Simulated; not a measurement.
**Au⁺ in [Xe] 4f14 5d10: an all-electron calculation**

Wanted: eigenvalues, radial structure and energy terms of the gold ion Au+.

Method: Dirac Kohn-Sham, BLYP, spin-unpolarised, spherical densities, finite nucleus. Code: a radial shooting solver on a logarithmic mesh, Libxc functionals.

## (1) The system

```
element            : gold (Z = 79)
charge             : +1
electrons          : 78
configuration      : [Xe] 4f14 5d10
nuclear rms radius : 5.4371 fm
```

The outer shells:

Au⁺
```
[Xe] core
4f [↑↓][↑↓][↑↓][↑↓][↑↓][↑↓][↑↓]
5d [↑↓][↑↓][↑↓][↑↓][↑↓]
```

## (2) The calculation

Input:

```text
Z 79
configuration [Xe] 4f14 5d10 6s0 6p0
relativity Dirac
functional b88,lyp
spin unpolarised
j_filling average
nucleus finite rms 5.4371 fm
c 137.035999084
```

**Question.** What will this run give?

The runs gave:

| quantity | value |
| --- | --- |
| total energy | -19044.4743 hartree |
| exchange-correlation share of it | 1.92 % |
| −T/E | 1.1481 |
| highest occupied level | 5d5/2, -14.651 eV |
| most extended occupied level | 5d5/2, <r> = 1.61 bohr |
| radius at density 0.001 e/bohr³ | 3.81 bohr |
| maxima of the radial density | 4 |
| ionisation energy, NIST | 20.20 (exp.) eV |

What this shows: 5 principal shells are occupied and 4 maxima appear in the radial density; where shells overlap, one shows as a shoulder or not at all. −T/E is 1.148: with relativity the kinetic term as defined here no longer equals −E. Minus the highest eigenvalue, 14.651 eV, is 73 % of the tabulated ionisation energy (20.20 eV); the potential of a semilocal functional falls off too fast, so its top eigenvalue is too shallow. 

**Sources of the measured values.**

NIST reports: ionisation energy of Au⁺ 20.203 ± 0.025 eV.

Timing: the run behind this took 0.15 s (wall time) on one thread (processor not recorded).
